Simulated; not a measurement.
# C54H38: one molecule under many settings

How do the results and run time of C54H38 respond when the settings are drawn wide?

Method: the settings change from run to run; program: unnamed code, Gaussian basis.

### Step 1. The molecule

An earlier PBE-D4/def2-SVP relaxation fixed the geometry.

SMILES `c1ccc(-c2ccc(-c3ccc(-c4ccc(-c5ccc(-c6ccc(-c7ccc(-c8ccc(-c9ccccc9)cc8)cc7)cc6)cc5)cc4)cc3)cc2)cc1`, 92 atoms, charge 0, spin multiplicity 1.

Atoms are counted from 1 here; the program's logs count them from 0.

Bond lengths: C1–C2 1.405 Å, C1–C54 1.405 Å, C1–H55 1.101 Å, C2–C3 1.401 Å, C2–H56 1.101 Å, C3–C4 1.415 Å, C3–H57 1.101 Å, C4–C5 1.483 Å, C4–C53 1.415 Å, C5–C6 1.414 Å, C5–C52 1.414 Å, C6–C7 1.398 Å, C6–H58 1.101 Å, C7–C8 1.414 Å, C7–H59 1.101 Å, C8–C9 1.481 Å, C8–C51 1.414 Å, C9–C10 1.414 Å and more. Angles: C2–C1–C54 119.5°, C2–C1–H55 120.3°, C54–C1–H55 120.3°, C1–C2–C3 120.3°, C1–C2–H56 120.1°, C3–C2–H56 119.6°, C2–C3–C4 121.0°, C2–C3–H57 119.6°, C4–C3–H57 119.4°, C3–C4–C5 121.0°, C3–C4–C53 118.1°, C5–C4–C53 121.0°, C4–C5–C6 121.3°, C4–C5–C52 121.3°, C6–C5–C52 117.5°, C5–C6–C7 121.3°, C5–C6–H58 119.4°, C7–C6–H58 119.2° and more.

Coordinates:

```xyz
92
C54H38
C   -18.7933    0.1307    0.2239
C   -18.1016   -0.5921   -0.7619
C   -16.7006   -0.5966   -0.7813
C   -15.9567    0.1209    0.1845
C   -14.4740    0.1155    0.1641
C   -13.7234    0.1548    1.3616
C   -12.3259    0.1488    1.3425
C   -11.6081    0.1045    0.1247
C   -10.1274    0.0980    0.1046
C    -9.4091   -0.5847   -0.9042
C    -8.0119   -0.5914   -0.9228
C    -7.2610    0.0832    0.0674
C    -5.7806    0.0740    0.0493
C    -5.0606    0.0453   -1.1672
C    -3.6634    0.0362   -1.1839
C    -2.9137    0.0535    0.0151
C    -1.4332    0.0412   -0.0021
C    -0.7152   -0.6181   -1.0263
C     0.6819   -0.6312   -1.0416
C     1.4338    0.0135   -0.0324
C     2.9142   -0.0030   -0.0465
C     3.6596   -0.0215    1.1549
C     5.0567   -0.0404    1.1422
C     5.7802   -0.0377   -0.0727
C     7.2609   -0.0567   -0.0857
C     7.9955    0.6085   -1.0945
C     9.3927    0.5919   -1.1054
C    10.1269   -0.0936   -0.1101
C    11.6077   -0.1124   -0.1222
C    12.3526    0.9917   -0.5976
C    13.7501    0.9739   -0.6080
C    14.4738   -0.1483   -0.1436
C    15.9565   -0.1667   -0.1543
C    16.6859    0.4877   -1.1742
C    18.0868    0.4708   -1.1842
C    18.7939   -0.2020   -0.1744
C    18.0847   -0.8572    0.8455
C    16.6838   -0.8394    0.8552
C    13.7293   -1.2522    0.3315
C    12.3318   -1.2349    0.3421
C     9.3924   -0.7603    0.8975
C     7.9952   -0.7411    0.9103
C     5.0349   -0.0167   -1.2741
C     3.6377   -0.0017   -1.2613
C     0.7161    0.6733    0.9916
C    -0.6810    0.6873    1.0060
C    -3.6343    0.0818    1.2315
C    -5.0314    0.0927    1.2483
C    -7.9790    0.7660    1.0764
C    -9.3762    0.7737    1.0941
C   -12.3594    0.0659   -1.0729
C   -13.7569    0.0708   -1.0537
C   -16.6685    0.8436    1.1705
C   -18.0694    0.8486    1.1901
H   -19.8938    0.1346    0.2393
H   -18.6586   -1.1662   -1.5190
H   -16.1693   -1.1895   -1.5418
H   -14.2479    0.1520    2.3294
H   -11.7760    0.1409    2.2959
H    -9.9591   -1.1541   -1.6686
H    -7.4874   -1.1656   -1.7013
H    -5.6092    0.0692   -2.1208
H    -3.1385    0.0533   -2.1507
H    -1.2652   -1.1648   -1.8070
H     1.2054   -1.1866   -1.8343
H     3.1303   -0.0414    2.1195
H     5.6030   -0.0386    2.0974
H     7.4584    1.1665   -1.8766
H     9.9301    1.1072   -1.9160
H    11.8244    1.8977   -0.9318
H    14.2962    1.8663   -0.9500
H    16.1430    0.9945   -1.9865
H    18.6316    0.9803   -1.9939
H    19.8944   -0.2158   -0.1823
H    18.6282   -1.3800    1.6475
H    16.1401   -1.3327    1.6751
H    14.2578   -2.1583    0.6650
H    11.7861   -2.1273    0.6846
H     9.9300   -1.2894    1.6990
H     7.4574   -1.2854    1.7014
H     5.5636   -0.0316   -2.2391
H     3.0915    0.0313   -2.2161
H     1.2668    1.2183    1.7730
H    -1.2037    1.2444    1.7980
H    -3.0867    0.0566    2.1856
H    -5.5573    0.0763    2.2148
H    -7.4284    1.3344    1.8410
H    -9.9001    1.3486    1.8724
H   -11.8358    0.0696   -2.0410
H   -14.3078    0.0777   -2.0066
H   -16.1122    1.4327    1.9159
H   -18.6012    1.4264    1.9624
```

### Step 2. HF/def2-SVP

Set apart from the defaults: multiplicity 3, atoms shaken by 0.03 Å, density fitting with def2-universal-jkfit.

The input, in.yaml:

```yaml
crystal:
  periodic: [false, false, false]
  atoms:
    - {symbol: C, position_ang: [-18.821796, 0.121805, 0.215123]}
    - {symbol: C, position_ang: [-18.091671, -0.649381, -0.809960]}
    - {symbol: C, position_ang: [-16.705282, -0.564702, -0.796929]}
    - {symbol: C, position_ang: [-15.985219, 0.078372, 0.196503]}
    - {symbol: C, position_ang: [-14.476611, 0.076291, 0.122882]}
    - {symbol: C, position_ang: [-13.712087, 0.118462, 1.367304]}
    - {symbol: C, position_ang: [-12.324265, 0.179091, 1.286130]}
    - {symbol: C, position_ang: [-11.656912, 0.120130, 0.130802]}
    - {symbol: C, position_ang: [-10.140267, 0.133467, 0.131705]}
    - {symbol: C, position_ang: [-9.445795, -0.580201, -0.887416]}
    - {symbol: C, position_ang: [-7.926734, -0.574546, -0.915576]}
    - {symbol: C, position_ang: [-7.275868, 0.091504, 0.046214]}
    - {symbol: C, position_ang: [-5.764702, 0.030476, 0.070493]}
    - {symbol: C, position_ang: [-5.017979, 0.041297, -1.197975]}
    - {symbol: C, position_ang: [-3.694432, 0.056194, -1.195623]}
    - {symbol: C, position_ang: [-2.917432, -0.007417, 0.034608]}
    - {symbol: C, position_ang: [-1.423656, 0.048987, -0.026353]}
    - {symbol: C, position_ang: [-0.675185, -0.586749, -0.975104]}
    - {symbol: C, position_ang: [0.708003, -0.602269, -1.023779]}
    - {symbol: C, position_ang: [1.436874, -0.035727, -0.061616]}
    - {symbol: C, position_ang: [2.898754, 0.015263, -0.056200]}
    - {symbol: C, position_ang: [3.653098, 0.014015, 1.141863]}
    - {symbol: C, position_ang: [5.046693, 0.004821, 1.113355]}
    - {symbol: C, position_ang: [5.809472, -0.057071, -0.101304]}
    - {symbol: C, position_ang: [7.268441, -0.075720, -0.057411]}
    - {symbol: C, position_ang: [7.970174, 0.578100, -1.058544]}
    - {symbol: C, position_ang: [9.449748, 0.608911, -1.149779]}
    - {symbol: C, position_ang: [10.120456, -0.107165, -0.195342]}
    - {symbol: C, position_ang: [11.574997, -0.129966, -0.140215]}
    - {symbol: C, position_ang: [12.370258, 0.966421, -0.588537]}
    - {symbol: C, position_ang: [13.759727, 0.936793, -0.564563]}
    - {symbol: C, position_ang: [14.482560, -0.076337, -0.094996]}
    - {symbol: C, position_ang: [15.888888, -0.216174, -0.164919]}
    - {symbol: C, position_ang: [16.677927, 0.468584, -1.198645]}
    - {symbol: C, position_ang: [18.024871, 0.456920, -1.199794]}
    - {symbol: C, position_ang: [18.832524, -0.185868, -0.130287]}
    - {symbol: C, position_ang: [18.100261, -0.832124, 0.865935]}
    - {symbol: C, position_ang: [16.666274, -0.850711, 0.823863]}
    - {symbol: C, position_ang: [13.714010, -1.230445, 0.296553]}
    - {symbol: C, position_ang: [12.349346, -1.283504, 0.271482]}
    - {symbol: C, position_ang: [9.393024, -0.711292, 0.943225]}
    - {symbol: C, position_ang: [8.020914, -0.755730, 0.923281]}
    - {symbol: C, position_ang: [5.092018, -0.041017, -1.287231]}
    - {symbol: C, position_ang: [3.690763, 0.007003, -1.268010]}
    - {symbol: C, position_ang: [0.719484, 0.671525, 1.012033]}
    - {symbol: C, position_ang: [-0.683458, 0.763103, 1.051074]}
    - {symbol: C, position_ang: [-3.618514, 0.052167, 1.219753]}
    - {symbol: C, position_ang: [-5.043918, 0.132105, 1.263848]}
    - {symbol: C, position_ang: [-7.993079, 0.778765, 1.079282]}
    - {symbol: C, position_ang: [-9.401315, 0.779184, 1.115428]}
    - {symbol: C, position_ang: [-12.367873, 0.040570, -1.044978]}
    - {symbol: C, position_ang: [-13.751096, 0.035264, -0.995644]}
    - {symbol: C, position_ang: [-16.645452, 0.836277, 1.118745]}
    - {symbol: C, position_ang: [-18.076339, 0.844333, 1.189724]}
    - {symbol: H, position_ang: [-19.905938, 0.142095, 0.279430]}
    - {symbol: H, position_ang: [-18.622488, -1.137634, -1.499941]}
    - {symbol: H, position_ang: [-16.205321, -1.196519, -1.584301]}
    - {symbol: H, position_ang: [-14.178985, 0.160917, 2.339207]}
    - {symbol: H, position_ang: [-11.700653, 0.156696, 2.250312]}
    - {symbol: H, position_ang: [-9.946910, -1.172059, -1.707719]}
    - {symbol: H, position_ang: [-7.533223, -1.200913, -1.688941]}
    - {symbol: H, position_ang: [-5.600386, 0.060100, -2.065299]}
    - {symbol: H, position_ang: [-3.176472, 0.045633, -2.137884]}
    - {symbol: H, position_ang: [-1.223742, -1.134759, -1.840189]}
    - {symbol: H, position_ang: [1.248429, -1.179733, -1.837683]}
    - {symbol: H, position_ang: [3.129336, -0.042200, 2.101426]}
    - {symbol: H, position_ang: [5.602077, -0.001505, 2.080274]}
    - {symbol: H, position_ang: [7.438457, 1.141337, -1.925367]}
    - {symbol: H, position_ang: [9.935812, 1.077569, -1.894223]}
    - {symbol: H, position_ang: [11.877388, 1.889393, -0.912435]}
    - {symbol: H, position_ang: [14.305406, 1.822696, -0.946789]}
    - {symbol: H, position_ang: [16.131569, 0.992389, -1.980691]}
    - {symbol: H, position_ang: [18.607189, 0.995072, -1.980840]}
    - {symbol: H, position_ang: [19.849473, -0.223343, -0.231347]}
    - {symbol: H, position_ang: [18.646850, -1.341855, 1.665943]}
    - {symbol: H, position_ang: [16.140805, -1.322491, 1.732276]}
    - {symbol: H, position_ang: [14.245837, -2.129904, 0.651998]}
    - {symbol: H, position_ang: [11.820190, -2.119456, 0.691762]}
    - {symbol: H, position_ang: [9.911987, -1.301756, 1.693054]}
    - {symbol: H, position_ang: [7.479508, -1.285348, 1.693671]}
    - {symbol: H, position_ang: [5.522198, -0.074146, -2.289009]}
    - {symbol: H, position_ang: [3.105686, 0.011343, -2.214996]}
    - {symbol: H, position_ang: [1.229711, 1.245880, 1.811270]}
    - {symbol: H, position_ang: [-1.188971, 1.260087, 1.815479]}
    - {symbol: H, position_ang: [-3.091212, 0.046947, 2.147070]}
    - {symbol: H, position_ang: [-5.548324, 0.062639, 2.271461]}
    - {symbol: H, position_ang: [-7.434075, 1.345044, 1.813516]}
    - {symbol: H, position_ang: [-9.920179, 1.313367, 1.903473]}
    - {symbol: H, position_ang: [-11.814273, 0.063339, -2.073094]}
    - {symbol: H, position_ang: [-14.272689, 0.084067, -1.955675]}
    - {symbol: H, position_ang: [-16.077697, 1.453850, 1.860491]}
    - {symbol: H, position_ang: [-18.604509, 1.424204, 1.946302]}
basis:
  gaussian: {orbitals: def2-SVP, fitting: {mean_field: def2-universal-jkfit}}
magnetization: {spin_polarized: true, initial_magnetization: 2}
hamiltonian: {xc: {name: HF}}
```

Command:

```bash
> dft run in.yaml --threads 4 --pin off --events-out ev --progress --plain --max-ram 66560MiB --backend cuda --devices 0, --max-vram 37GiB
```

Standard output, cut to the lines that bear on the results:

```text
Functional definition: HF
  name "HF"
  cite "Fock, Z. Phys. 61, 126 (1930) doi:10.1007/BF01340294"
  parent pbe
[...]
4734 factors; integrals over basis functions are off by at most 2.2e-1 eV
[...]
mean field -56202.10001592 eV, -2065.3890804333 hartree, gradient 3.0e-5 eV, S^2 7.736044; 5 other end points of the search recorded, 0 dependent functions left out
reference -56202.10001592 eV, -2065.3890804333 hartree; 182, 180 occupied and 764, 766 virtual orbitals, 4734 factors
Total energy: -56202.10001592 eV, -2065.3890804333 hartree
```

Wall time 87 s (1 × H100 (card shared with other runs) with 4 threads of AMD EPYC 7R13, shared host); peak host memory 1.5 GiB.

⟨S²⟩ 7.736. The spin excess of 5.74 shows a contaminated determinant.

(Continued in part 2 of 3.)
